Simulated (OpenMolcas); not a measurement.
# Ir²⁺ among point charges: CASSCF and CASPT2 levels and susceptibility

How does a field of 8 point charges split the states of Ir²⁺, and what χT follows?

Method: state-averaged CASSCF and CASPT2, spin-orbit coupling by RASSI with atomic mean-field integrals. Code: OpenMolcas 26.06.

## (1) The atom as given

```
Species                           : Ir²⁺ (iridium, Z = 77, 75 electrons)
Basis                             : ANO-RCC-VTZP [8s7p5d3f1g], 84 functions
Scalar Hamiltonian                : DKH2, point nucleus
Inactive shells                   : 1s 2s 2p 3s 3p 3d 4s 4p 4d 4f 5s 5p
Active space                      : 7 electrons in 5 orbitals (5d)
Some configurations of this space : 5d⁷
Orbitals                          : optimised for each spin and parity, averaged over all roots
```

The outer shells:

5d7
```
5d [↑↓][↑↓][↑ ][↑ ][↑ ]
```

The ion sits among 8 point charges of -1.2 e arranged as a cube (Oh), 2.01 Å from the ion.

Each step is its own input file, run in one work folder so that later steps find the files of earlier ones. Labels, J, g values, rates, χT and fits are worked out afterwards by a script from the matrices that RASSI stores. The input lists half of the charges; inversion (Group=XYZ) makes the rest.

## (2) One- and two-electron integrals

Input file a.inp:

```
&GATEWAY
Coord
1

Ir 0.0 0.0 0.0
Basis=ANO-RCC-VTZP
Group=XYZ
NoMove
AngMom=0.0 0.0 0.0
AMFI
XField
4 Angstrom 0
1.160474 1.160474 1.160474 -1.200000
1.160474 1.160474 -1.160474 -1.200000
1.160474 -1.160474 1.160474 -1.200000
1.160474 -1.160474 -1.160474 -1.200000
&SEWARD
```

Command:

```sh
$ OMP_NUM_THREADS=1 MOLCAS_MEM=1689 MOLCAS_PROJECT=a pymolcas a.inp > a.log
```

Log:

```text
Basis set label: IR.ANO-RCC...8S7P5D3F1G.

      Electronic valence basis set:
      ------------------
      Associated Effective Charge  77.000000 au
      Associated Actual Charge     77.000000 au
      Nuclear Model: Point charge

      Shell  nPrim  nBasis  Cartesian Spherical Contaminant
         s      24       8        X
         p      21       7        X
         d      15       5                 X
         f      11       3                 X
         g       4       1                 X
                  Relativistic Douglas-Kroll-Hess integrals:
                    - DKH order of Hamiltonian: 2
                    - DKH order of Properties : 0
                  Atomic mean-field integrals
```

## (3) Reference wave functions, quartets of even parity, 10 roots

Input file a.inp:

```
&RASSCF
FileOrb=start.orb
Symmetry=1
Spin=4
nActEl=7 0 0
Inactive=15 19
Ras2=5 0
CIRoot=10 10 1
SDav=10
CIMx=300
Iter=120 100
PrWF=0.3
OrbListing=Nothing
MaxOrb=0
>>> COPY $Project.JobIph JOB001
```

start.orb holds the contracted functions of the basis, ordered by shell, or the orbitals of the step before.

Log (excerpt; [...] marks lines left out):

```text
[...]
      Number of active orbitals                  5
[...]
      Spin quantum number                      1.5
[...]
      Active orbitals                            5   0
[...]
      Number of CSFs                            10
      Number of root(s) required                10
[...]
      Convergence after 11 iterations
[...]
      Natural orbitals and occupation numbers for root  1
      sym 1:   1.000000   1.000000   2.000000   1.000000   2.000000
      Natural orbitals and occupation numbers for root  2
      sym 1:   1.000000   1.028005   1.028005   1.971995   1.971995
      Natural orbitals and occupation numbers for root  3
      sym 1:   1.000000   1.972445   1.027555   1.027555   1.972445
::    RASSCF root number  1 Total energy: -17814.92231147
::    RASSCF root number  2 Total energy: -17814.88174728
::    RASSCF root number  3 Total energy: -17814.88174728
[...]
::    RASSCF root number  7 Total energy: -17814.85550728
::    RASSCF root number  8 Total energy: -17814.81036427
::    RASSCF root number  9 Total energy: -17814.81036427
::    RASSCF root number 10 Total energy: -17814.81036427
```

## (4) CASSCF: doublets of even parity, 40 roots

Input file a.inp:

```
&RASSCF
FileOrb=start.orb
Symmetry=1
Spin=2
nActEl=7 0 0
Inactive=15 19
Ras2=5 0
CIRoot=40 40 1
SDav=40
CIMx=300
Iter=120 100
PrWF=0.3
OrbListing=Nothing
MaxOrb=0
>>> COPY $Project.JobIph JOB002
```

Log (excerpt; [...] marks lines left out):

```text
[...]
      Number of active orbitals                  5
[...]
      Spin quantum number                      0.5
[...]
      Active orbitals                            5   0
[...]
      Number of CSFs                            40
      Number of root(s) required                40
[...]
      Convergence after  8 iterations
[...]
      Natural orbitals and occupation numbers for root  1
      sym 1:   1.024445   1.982747   1.049334   0.992069   1.951405
      Natural orbitals and occupation numbers for root  2
      sym 1:   1.019454   1.951405   0.994564   1.051829   1.982747
      Natural orbitals and occupation numbers for root  3
      sym 1:   1.013904   1.974186   1.062153   1.011025   1.938731
::    RASSCF root number  1 Total energy: -17814.85031079
::    RASSCF root number  2 Total energy: -17814.85031079
::    RASSCF root number  3 Total energy: -17814.84494829
[...]
::    RASSCF root number 27 Total energy: -17814.74572788
::    RASSCF root number 28 Total energy: -17814.74429740
::    RASSCF root number 29 Total energy: -17814.74429740
::    RASSCF root number 30 Total energy: -17814.74429740
```

## (5) State interaction with spin-orbit coupling

Input file a.inp:

```
&RASSI
NrOfJobIphs=2 10 40
1 2 3 4 5 6 7 8 9 10
1 2 3 4 5 6 7 8 9 10 11 12 13 14 15 16 17 18 19 20 21 22 23 24 25 26 27
28 29 30 31 32 33 34 35 36 37 38 39 40
IphNames
JOB001
JOB002
EJob
SpinOrbit
DIPRint=1.0
SOCoupling=1000.0
Subsets=2
Property=9
'ANGMOM' 1 'ANGMOM' 2 'ANGMOM' 3 'MLTPL  1' 1 'MLTPL  1' 2 'MLTPL  1' 3
'AMFI' 1 'AMFI' 2 'AMFI' 3
SOProperty=3
'ANGMOM' 1 'ANGMOM' 2 'ANGMOM' 3
```

Log:

```text
SPIN-FREE ENERGIES:
  (Shifted by EMIN (a.u.) =     -17814.9223114735)

 SF State       Relative EMIN(au)   Rel lowest level(eV)    D:o, cm**(-1)      L_eff

     1             0.0000000000        0.0000000000              0.0000         3.0
     2             0.0405641920        1.1038078958           8902.8111         3.0
     3             0.0405641920        1.1038078958           8902.8111         3.0
     4             0.0405641920        1.1038078958           8902.8111         3.0
     5             0.0668041971        1.8178348099          14661.8265         2.7
     6             0.0668041971        1.8178348099          14661.8265         2.7
     7             0.0668041971        1.8178348099          14661.8265         2.7
    11             0.0720006794        1.9592382966          15802.3226         3.9
    12             0.0720006794        1.9592382966          15802.3226         3.9
    13             0.0773631815        2.1051594142          16979.2558         4.0
    14             0.0773631815        2.1051594142          16979.2558         4.0
    15             0.0773631815        2.1051594142          16979.2558         4.0
    16             0.0988942181        2.6910487654          21704.7721         3.5
    17             0.0988942181        2.6910487654          21704.7721         3.5
    18             0.0988942181        2.6910487654          21704.7721         3.5
    19             0.1030331112        2.8036737837          22613.1541         4.0
    20             0.1104870712        3.0065063696          24249.1092         4.6
    21             0.1104870712        3.0065063696          24249.1092         4.6
    22             0.1104870719        3.0065063886          24249.1094         4.6
     8             0.1119472000        3.0462384987          24569.5705         1.5
     9             0.1119472000        3.0462384987          24569.5705         1.5
    10             0.1119472000        3.0462384987          24569.5705         1.5
    23             0.1147564038        3.1226808270          25186.1194         4.1
    24             0.1147564038        3.1226808270          25186.1194         4.1
    25             0.1147564049        3.1226808590          25186.1197         4.1
    26             0.1254106095        3.4125965337          27524.4473         3.8
    27             0.1254106095        3.4125965337          27524.4473         3.8
    28             0.1324315443        3.6036459036          29065.3644         3.2
    29             0.1324315443        3.6036459036          29065.3644         3.2
    30             0.1324315456        3.6036459382          29065.3646         3.2
    31             0.1506742961        4.1000564676          33069.1856         3.1
    32             0.1506742961        4.1000564676          33069.1856         3.1
    33             0.1506742961        4.1000564676          33069.1856         3.1
    34             0.1528607423        4.1595527016          33549.0551         4.7
    35             0.1528607423        4.1595527016          33549.0551         4.7
    36             0.1528607423        4.1595527016          33549.0551         4.7
    37             0.1765835974        4.8050844730          38755.6199         3.0
    38             0.1780140687        4.8440095798          39069.5721         3.1
    39             0.1780140687        4.8440095798          39069.5721         3.1
    40             0.1780140687        4.8440095798          39069.5721         3.1
Eigenvalues of complex Hamiltonian:
   -----------------------------------
  (Shifted by EMIN (a.u.) =     -17814.9223114735)

 SO State       Relative EMIN(au)   Rel lowest level(eV)    D:o, cm**(-1)     J-value

     1            -0.0175671342        0.0000000002              0.0000         3.2
     2            -0.0175671343        0.0000000000              0.0000         3.5
     3            -0.0175671343        0.0000000000              0.0000         3.5
     4            -0.0175671342        0.0000000002              0.0000         3.2
     5             0.0095472999        0.7378213415           5950.9304         3.9
     6             0.0095472999        0.7378213415           5950.9304         3.9
     7             0.0095473001        0.7378213449           5950.9305         2.9
     8             0.0095473001        0.7378213449           5950.9305         2.9
     9             0.0179690282        0.9669882430           7799.2862         3.4
    10             0.0179690282        0.9669882430           7799.2862         3.4
    11             0.0344376311        1.4151217565          11413.7267         2.5
    12             0.0344376311        1.4151217565          11413.7267         2.5
    13             0.0344376315        1.4151217680          11413.7268         2.4
    14             0.0344376315        1.4151217680          11413.7268         2.4
    15             0.0421565852        1.6251651979          13107.8413         2.6
    16             0.0421565852        1.6251651979          13107.8413         2.6
    17             0.0456334641        1.7197758927          13870.9280         2.9
    18             0.0456334641        1.7197758927          13870.9280         2.9
    19             0.0555259197        1.9889633240          16042.0711         2.3
    20             0.0555259197        1.9889633240          16042.0711         2.3
    21             0.0555259199        1.9889633291          16042.0711         1.9
    22             0.0555259199        1.9889633291          16042.0711         1.9
    23             0.0559132258        1.9995024601          16127.0749         2.2
    24             0.0559132258        1.9995024601          16127.0749         2.2
    25             0.0620821344        2.1673670126          17480.9939         2.2
    26             0.0620821344        2.1673670126          17480.9939         2.2
    27             0.0620821353        2.1673670385          17480.9941         2.3
    28             0.0620821353        2.1673670385          17480.9941         2.3
    29             0.0680137940        2.3287756952          18782.8427         3.8
    30             0.0680137940        2.3287756952          18782.8427         3.8
    31             0.0680137941        2.3287756972          18782.8427         3.2
    32             0.0680137941        2.3287756972          18782.8427         3.2
    33             0.0711219472        2.4133528518          19465.0035         3.5
    34             0.0711219472        2.4133528518          19465.0035         3.5
    35             0.0807013550        2.6740218156          21567.4404         1.7
    36             0.0807013550        2.6740218156          21567.4404         1.7
    37             0.0807013551        2.6740218194          21567.4405         2.3
    38             0.0807013551        2.6740218194          21567.4405         2.3
    39             0.0917753621        2.9753609010          23997.9041         2.9
    40             0.0917753621        2.9753609010          23997.9041         2.9
    41             0.0917753620        2.9753608989          23997.9041         2.7
Weights of the five most important spin-orbit-free states for each spin-orbit state.

 SO State  Total energy (au)           Spin-free states, spin, and weights
 -------------------------------------------------------------------------------------------------------
    1        -0.017567       1 1.5  0.7640    4 1.5  0.0717    3 1.5  0.0644   16 0.5  0.0306    2 1.5  0.0234
    2        -0.017567       1 1.5  0.7640    2 1.5  0.0816    3 1.5  0.0435    4 1.5  0.0345   18 0.5  0.0237
    3        -0.017567       1 1.5  0.7640    2 1.5  0.0831    3 1.5  0.0405    4 1.5  0.0360   18 0.5  0.0229
    4        -0.017567       1 1.5  0.7640    4 1.5  0.0705    3 1.5  0.0644   16 0.5  0.0304    2 1.5  0.0247
    5         0.009547       4 1.5  0.3576    3 1.5  0.1282    2 1.5  0.1226   11 0.5  0.1220    5 1.5  0.0604
    6         0.009547       4 1.5  0.3576    3 1.5  0.1282    2 1.5  0.1226   11 0.5  0.1220    5 1.5  0.0604
    7         0.009547       2 1.5  0.2830    3 1.5  0.2774   12 0.5  0.1220    7 1.5  0.0638    6 1.5  0.0521
    8         0.009547       2 1.5  0.2830    3 1.5  0.2774   12 0.5  0.1220    7 1.5  0.0638    6 1.5  0.0521
    9         0.017969       3 1.5  0.1497    2 1.5  0.1497    4 1.5  0.1497    7 1.5  0.1020    5 1.5  0.1020
   10         0.017969       3 1.5  0.1497    2 1.5  0.1497    4 1.5  0.1497    7 1.5  0.1020    5 1.5  0.1020
   11         0.034438       3 1.5  0.2390    2 1.5  0.2144    1 1.5  0.1385    7 1.5  0.0795    4 1.5  0.0738
   12         0.034438       3 1.5  0.2390    2 1.5  0.2144    1 1.5  0.1385    7 1.5  0.0795    4 1.5  0.0738
```

Time for these steps: 12 s (1 thread of Arm Neoverse V1, shared host).

States without spin-orbit coupling:

```csv
state,degeneracy,E (cm-1),free-ion L (%)
4A2,1,0,F (100)
4T2,3,8903,F (100)
4T1,3,14662,F (83)
2E,2,15802,G (67)
2T1,3,16979,G (50)
2T2,3,21705,G (46)
2A1,1,22613,G (100)
2T2,3,24249,H (62)
4T1,3,24570,P (83)
2T1,3,25186,H (55)
2E,2,27524,H (50)
2T1,3,29065,P (50)
2T2,3,33069,D (60)
2T1,3,33549,H (73)
2A2,1,38756,F (100)
2T2,3,39070,F (88)
2E,2,39724,D (40)
2T1,3,42556,F (86)
2E,2,58302,D (96)
2T2,3,58749,D (93)
```

With spin-orbit coupling:

```
E (cm-1)  Degeneracy  Label  2S+1               g
     0.0           4     Γ8     4                
    5951           4     Γ8     4                
    7799           2     Γ6     4  2.73 2.73 2.73
   11414           4     Γ8     4                
   13108           2     Γ7     4  3.48 3.48 3.48
   13871           2     Γ6     4  1.11 1.11 1.11
   16042           4     Γ8     4                
   16127           2     Γ7     4  1.80 1.80 1.80
   17481           4     Γ8     4                
   18783           4     Γ8     2                
   19465           2     Γ6     2  3.01 3.01 3.01
   21567           4     Γ8     4                
   23998           4     Γ8     2                
   25120           4     Γ8     2                
   25708           4     Γ8     2                
   26482           2     Γ7     2  3.27 3.27 3.27
   26709           2     Γ6     4  1.98 1.98 1.98
   27073           2     Γ7     4  1.69 1.69 1.69
   28337           2     Γ6     2  1.64 1.64 1.64
   28821           4     Γ8     2                
   28856           2     Γ7     2  0.63 0.63 0.63
   29867           4     Γ8     2                
   32287           2     Γ6     2  1.69 1.69 1.69
   34005           4     Γ8     2
```

Principal g values are given for doublets only; a zero marks a field direction without first-order Zeeman splitting.

Powder χT (cm³ K/mol): 3.44 at 2 K, 3.44 at 5 K, 3.44 at 10 K, 3.44 at 20 K, 3.45 at 50 K, 3.46 at 100 K, 3.47 at 150 K, 3.49 at 200 K, 3.50 at 250 K, 3.51 at 300 K.

Orbitals of the lowest block (energies include the constant potential of the surroundings):

```csv
shell,space,energy (hartree),mean occupation,⟨r²⟩ (bohr²)
1s,inactive,-2804.4114,2.000,0.000388
2s,inactive,-494.8591,2.000,0.00633
2p,inactive,-431.7271,6.000,0.00529
3s,inactive,-116.7696,2.000,0.0413
3p,inactive,-97.8644,6.000,0.0421
3d,inactive,-76.0452,10.000,0.0352
4s,inactive,-24.7442,2.000,0.203
4p,inactive,-18.3977,6.000,0.229
4d,inactive,-10.2510,10.000,0.264
4f,inactive,-1.1892,14.000,0.343
5s,inactive,-2.3848,2.000,1.11
5p,inactive,-0.6320,6.000,1.47
5d,RAS2,,7.000,3.21
```

(Part 1 of 2 ends here.)
